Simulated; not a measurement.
# Ti: two normal modes frozen in

Aim: map the energy of Ti (P6_3/mmc, No. 194; 4 atoms in the cell) over two coordinates, and find its wells, ridges and stiffness.

Method: DFT PBEsol, scalar-relativistic, plane waves, PAW.

2 further runs of the same task are left out: 2 set aside as unsound or not needed.

**Experimental background.**

From “Impact of oxygen ordering on titanium lattice parameters”, 2024, arxiv:2402.07147, for a bulk crystal of Ti at 298 K: lattice constant a 2.9536 ± 0.0001 Å; lattice constant c 4.685 ± 0.0001 Å.

How close the calculation comes is told below.

## Step 1: The starting structure

It takes space group P6_3/mmc (No. 194, hexagonal). The conventional cell has a = 2.950 Å, b = 2.950 Å, c = 4.686 Å, α = 90.00°, β = 90.00°, γ = 120.00°. Around Ti (site symmetry -6m2) lie 12 Ti at 2.90 to 2.95 Å.

As a file:

```
CELL_PARAMETERS angstrom
2.95000 0.00000 0.00000
-1.47500 2.55477 0.00000
0.00000 0.00000 4.68600
ATOMIC_POSITIONS crystal
Ti 0.33333 0.66667 0.25000
Ti 0.66667 0.33333 0.75000
```

Source of the structure: the Crystallography Open Database.

## Step 2: Probe: one point at the start

input.yaml

```yaml
crystal:
  lattice:
    - [2.9499978604, 0.0, 0.0]
    - [-1.4749989302, 2.5547730882, 0.0]
    - [0.0, 0.0, 4.686]
  atoms:
    - { symbol: Ti, position: [0.3333333333, 0.6666666667, 0.25] }
    - { symbol: Ti, position: [0.6666666667, 0.3333333333, 0.75] }
basis:
  ecutwfc: 520.0
kpoints:
  mp_grid: { grid: [9, 9, 4] }
hamiltonian:
  xc: pbesol
  pseudopotentials: { kind: paw, paw: { folder: soft_1 } }
scf:
  occupations: { method: gaussian, width: 0.1 }
output:
  forces: true
  stress: true
  eigenvalues: true
```

Command:

```console
$ dft run input.yaml --threads 4 --pin off --max-ram 8192MiB --backend cpu --events-out ev --progress --plain --runs-dir out
```

What it wrote, cut to the lines that bear on the results:

```text
[...]
SCF converged after 6 iterations
Free energy (F): -4947.779850 eV
[...]
E sigma→0 (E₀):  -4947.775505 eV
Entropy (-TS):   -0.008690 eV (-4.345 meV/atom)
Fermi energy:    12.882771 eV
[...]
--- Forces (eV/Å), atoms counted from 1 ---
  atom   1  Ti     0.00000000    -0.00000000     0.00000000
  atom   2  Ti     0.00000000     0.00000000     0.00000000
[...]
--- Stress (GPa, compression-positive) ---
       -5.572799      -0.000000       0.000000
        0.000000      -5.572799       0.000000
        0.000000       0.000000      -7.063187
  P = ⅓ Tr σ = -6.0696 GPa (-60.696 kbar)
--- Band table (eV; the first three rows and the last of 36) ---
  k-point 0: bands = ["-43.7022", "-43.5719", "-20.3948", "-19.7734", "-19.7734", "-19.7133", "-19.6770", "-19.6770", "6.7549", "10.2554", "13.6050", "13.6795", "13.6795", "13.7737", "14.1649", "14.1649"]
[...]
```

It took 0.69 s on 4 threads of AMD EPYC 7R43 (Zen 3), shared host; peak memory 0.38 GiB.

Read-out: pressure -6.1 GPa, largest force 0.00 eV/Å, gap on this mesh none (metal). By this gap the next run takes a mesh of 18×18×10.

(Part 1 of 4 ends here.)
